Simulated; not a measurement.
# Cl3H2NbO2: single points with varied inputs, part 2 of 2

Gaussian basis; the settings change from run to run. Earlier steps stand in the parts before.

## (8) PBEsol/STO-3G

Set apart from the defaults: multiplicity 3, the search for lower states set to full.

Contents of in.yaml:

```yaml
crystal:
  periodic: [false, false, false]
  atoms:
    - {symbol: O, position_ang: [1.647738, -0.236379, -0.512048]}
    - {symbol: Nb, position_ang: [-0.159224, 0.184977, -0.348482]}
    - {symbol: O, position_ang: [-0.338532, -0.935960, 1.150440]}
    - {symbol: Cl, position_ang: [-1.532356, -1.067281, -1.663470]}
    - {symbol: Cl, position_ang: [0.037472, 1.881960, -1.920504]}
    - {symbol: Cl, position_ang: [-0.969236, 1.830152, 1.090813]}
    - {symbol: H, position_ang: [2.094125, -0.825079, 0.105363]}
    - {symbol: H, position_ang: [-0.687788, -0.889488, 2.042085]}
basis:
  gaussian: {orbitals: STO-3G}
magnetization: {spin_polarized: true, initial_magnetization: 2}
hamiltonian: {xc: {name: PBEsol}}
scf: {lower_state_search: full}
output: {forces: true}
```

Run with:

```sh
> dft run in.yaml --threads 4 --pin off --events-out ev --progress --plain --max-ram 11315MiB
```

Output:

```text
Functional definition: PBEsol
  name "PBEsol"
  cite "Perdew et al., Phys. Rev. Lett. 100, 136406 (2008) doi:10.1103/PhysRevLett.100.136406"
  cite "Perdew, Burke & Ernzerhof, Phys. Rev. Lett. 77, 3865 (1996) doi:10.1103/PhysRevLett.77.3865"
  parent pbesol
  exchange = pbesol_x
  correlation = pbesol_c
814 factors; integrals over basis functions are off by at most 1.7e-4 eV
mean field evaluation 1: about -142237.6369 eV, gradient 1.7e1 eV
mean field evaluation 2: about -142237.5912 eV, gradient 1.7e1 eV
mean field evaluation 4: about -142233.3376 eV, gradient 3.0e1 eV
mean field evaluation 8: about -142241.5879 eV, gradient 1.7e0 eV
mean field evaluation 16: about -142241.7068 eV, gradient 3.8e-4 eV
mean field evaluation 32: about -142240.5474 eV, gradient 7.5e0 eV
mean field evaluation 64: about -142241.6711 eV, gradient 6.7e-1 eV
mean field evaluation 96: about -142241.1551 eV, gradient 3.0e0 eV
mean field evaluation 128: about -142241.6291 eV, gradient 2.4e-1 eV
mean field evaluation 160: about -142229.9286 eV, gradient 1.7e1 eV
mean field evaluation 192: about -142156.6378 eV, gradient 6.6e1 eV
mean field evaluation 224: about -142154.5614 eV, gradient 6.8e1 eV
mean field evaluation 256: about -142230.3968 eV, gradient 3.9e1 eV
mean field evaluation 288: about -142214.6310 eV, gradient 5.0e1 eV
mean field evaluation 320: about -142216.7535 eV, gradient 4.9e1 eV
mean field evaluation 352: about -142238.0828 eV, gradient 2.0e1 eV
mean field -142241.70678056 eV, -5227.2863092940 hartree, gradient 2.7e-6 eV, S^2 2.001604; 20 other end points of the search recorded, 0 dependent functions left out
the calculation of the forces begins
reference -142241.70680597 eV, -5227.2863102275 hartree; 56, 54 occupied and 10, 12 virtual orbitals, 814 factors
Total energy: -142241.70680597 eV, -5227.2863102275 hartree
Atom 0 at     1.647738    -0.236379    -0.512048 Å, force    -2.420566     2.525659    -2.218005 eV/Å
Atom 1 at    -0.159224     0.184977    -0.348482 Å, force     0.464331    -0.255559    -0.155432 eV/Å
Atom 2 at    -0.338532    -0.935960     1.150440 Å, force     1.621988    -1.433609    -2.940109 eV/Å
Atom 3 at    -1.532356    -1.067281    -1.663470 Å, force    -0.055253    -0.069657    -0.054747 eV/Å
Atom 4 at     0.037472     1.881960    -1.920504 Å, force     0.102134     0.985346    -0.884988 eV/Å
Atom 5 at    -0.969236     1.830152     1.090813 Å, force     0.117038    -0.059809     0.047330 eV/Å
Atom 6 at     2.094125    -0.825079     0.105363 Å, force     1.731438    -2.332181     2.465831 eV/Å
Atom 7 at    -0.687788    -0.889488     2.042085 Å, force    -1.561108     0.639809     3.740120 eV/Å
Dipole moment:     0.450336    -0.564714     0.926289 e Å
```

Run time: 15 s. Hardware: 4 threads of Arm Neoverse V2, shared host.

Largest force 4.142 eV/Å, dipole 5.64 D, ⟨S²⟩ 2.002.

## (9) PBE-QIDH/ANO-RCC-VTZP

in.yaml, as its differences from that of step 8:

```diff
@@ -12,6 +12,4 @@
 basis:
-  gaussian: {orbitals: STO-3G}
-magnetization: {spin_polarized: true, initial_magnetization: 2}
-hamiltonian: {xc: {name: PBEsol}}
-scf: {lower_state_search: full}
+  gaussian: {orbitals: ANO-RCC-VTZP}
+hamiltonian: {xc: {name: PBE-QIDH}}
 output: {forces: true}
```

The command is unchanged.

Output:

```text
Functional definition: PBE-QIDH
  name "PBE-QIDH"
  cite "Brémond, Sancho-García, Pérez-Jiménez & Adamo, J. Chem. Phys. 141, 031101 (2014) doi:10.1063/1.4890314"
  cite "Perdew, Burke & Ernzerhof, Phys. Rev. Lett. 77, 3865 (1996) doi:10.1103/PhysRevLett.77.3865"
  parameter a = 3^(-1/3)
  parameter c = 1/3
  exchange = (1 - a)*pbe_x + a*exact_x
  correlation = (1 - c)*pbe_c + c*(mp2_os + mp2_ss)
1684 factors; integrals over basis functions are off by at most 8.1e-4 eV
mean field evaluation 1: about -145687.6742 eV, gradient 7.2e1 eV
mean field evaluation 2: about -145687.9128 eV, gradient 7.2e1 eV
mean field evaluation 4: about -145696.6104 eV, gradient 1.2e1 eV
mean field evaluation 8: about -145696.8880 eV, gradient 1.7e0 eV
mean field evaluation 16: about -145696.8955 eV, gradient 2.3e-3 eV
mean field -145696.89549688 eV, -5354.2621526074 hartree, gradient 3.6e-6 eV, S^2 0.000000; 0 other end points of the search recorded, 0 dependent functions left out
31 core orbitals not correlated: weight in the atoms' cores, before any rotation towards them, 1.000 or more for the frozen orbitals, at most 0.000 for the correlated occupied ones
reference -145696.89551904 eV, -5354.2621534219 hartree; 24, 24 occupied and 203, 203 virtual orbitals, 1684 factors
second order -48.11416965 eV of doubles, -0.00000000 eV of singles
the calculation of the forces begins
Total energy: -145712.93357559 eV, -5354.8515411291 hartree
Relativity: scalar
Atom 0 at     1.647738    -0.236379    -0.512048 Å, force    -0.158320    -0.054239     0.136536 eV/Å
Atom 1 at    -0.159224     0.184977    -0.348482 Å, force     0.096235    -0.102475     0.158953 eV/Å
Atom 2 at    -0.338532    -0.935960     1.150440 Å, force    -0.035138     0.219263    -0.102314 eV/Å
Atom 3 at    -1.532356    -1.067281    -1.663470 Å, force     0.109224     0.096448     0.095281 eV/Å
Atom 4 at     0.037472     1.881960    -1.920504 Å, force    -0.016165    -0.186859     0.170379 eV/Å
Atom 5 at    -0.969236     1.830152     1.090813 Å, force     0.058743    -0.118551    -0.106483 eV/Å
Atom 6 at     2.094125    -0.825079     0.105363 Å, force    -0.134353     0.135302    -0.133343 eV/Å
Atom 7 at    -0.687788    -0.889488     2.042085 Å, force     0.079773     0.011112    -0.219010 eV/Å
Dipole moment:     0.251795    -0.552000     0.564510 e Å
```

It took 51 s on 4 threads of Arm Neoverse V2, shared host; peak memory 1.5 GiB.

Largest force 0.253 eV/Å, dipole 3.98 D.

## (10) B2PLYP/def2-SVP

Options: a point charge of -1.00 e beside it.

in.yaml, as its differences from that of step 9:

```diff
@@ -12,4 +12,3 @@
 basis:
-  gaussian: {orbitals: ANO-RCC-VTZP}
-hamiltonian: {xc: {name: PBE-QIDH}}
-output: {forces: true}
+  gaussian: {orbitals: def2-SVP, point_charges: [{charge: -1.00, position_ang: [6.953, 0.619, 0.323]}]}
+hamiltonian: {xc: {name: B2PLYP}}
```

Launched as before.

Output:

```text
Functional definition: B2PLYP
  name "B2PLYP"
  cite "Grimme, J. Chem. Phys. 124, 034108 (2006) doi:10.1063/1.2148954"
  cite "Becke, Phys. Rev. A 38, 3098 (1988) doi:10.1103/PhysRevA.38.3098"
  cite "Lee, Yang & Parr, Phys. Rev. B 37, 785 (1988) doi:10.1103/PhysRevB.37.785"
  parameter a = 0.53
  parameter c = 0.27
  exchange = (1 - a)*b88_x + a*exact_x
  correlation = (1 - c)*lyp_c + c*(mp2_os + mp2_ss)
1167 factors; integrals over basis functions are off by at most 8.7e-4 eV
mean field evaluation 1: about -43198.4120 eV, gradient 6.9e1 eV
mean field evaluation 2: about -43198.7123 eV, gradient 6.9e1 eV
mean field evaluation 4: about -43208.0146 eV, gradient 1.2e1 eV
mean field evaluation 8: about -43208.3404 eV, gradient 2.3e0 eV
mean field evaluation 16: about -43208.3515 eV, gradient 1.5e-3 eV
mean field -43208.35145117 eV, -1587.8776281579 hartree, gradient 6.8e-6 eV, S^2 0.000000; 0 other end points of the search recorded, 0 dependent functions left out
17 core orbitals not correlated: weight in the atoms' cores, before any rotation towards them, 1.000 or more for the frozen orbitals, at most 0.000 for the correlated occupied ones
reference -43208.35166027 eV, -1587.8776358422 hartree; 24, 24 occupied and 82, 82 virtual orbitals, 1167 factors
second order -38.15281462 eV of doubles, -0.00000000 eV of singles
Total energy: -43218.65292022 eV, -1588.2562001628 hartree
```

Run time: 3.1 s. Hardware: 4 threads of Arm Neoverse V2, shared host.

## (11) The runs in one table

```tsv
level	charge	multiplicity	geometry	functions	energy (eV)	time
r2SCAN50/x2c-TZVPPall	-1	2	relaxed, point charge	295	-145753.769	97 s
wB97X/def2-mTZVP	0	1	relaxed, point charge	153	-43252.542	17 s
wB97X/def2-TZVPD	0	1	relaxed	276	-43254.150	15 s
B2PLYP/cc-pVTZ-DK	0	1	shaken	267	-145730.408	34 s
B97M-V/ANO-RCC-VTZP	1	2	relaxed	258	-145712.588	41 s
wPBEh/def2-SVPD	1	2	relaxed	177	-43212.688	22 s
PBEsol/STO-3G	0	3	relaxed	66	-142241.707	15 s
PBE-QIDH/ANO-RCC-VTZP	0	1	relaxed	258	-145712.934	51 s
B2PLYP/def2-SVP	0	1	relaxed, point charge	123	-43218.653	3.1 s
```

## (12) What came out

What follows sums up all 2 parts.

```
                                         quantity                        value
                                             runs                            9
                                         quickest       B2PLYP/def2-SVP, 3.1 s
                                          slowest  r2SCAN50/x2c-TZVPPall, 97 s
spread of total energies, same state and geometry                  102458.8 eV
                  dipole, same state and geometry               3.98 to 4.06 D
```

**Reading.** r2SCAN50/x2c-TZVPPall took 31 times as long as B2PLYP/def2-SVP. The jobs differ in tasks and options as well as level. Total energies at one charge and spin differ by 102459 eV between levels, so only differences within one level mean anything. Some of these runs are scalar-relativistic and others not, which shifts the totals of all-electron atoms past neon by several eV an atom and more; core potentials, where a basis has them, take the core out of the total altogether. At the PBE0-D4/def2-TZVP geometry and in the same state, the sound runs without point charges leave forces up to 0.25 eV/Å (PBE-QIDH/ANO-RCC-VTZP), against 8.1 eV/Å where the atoms were moved.
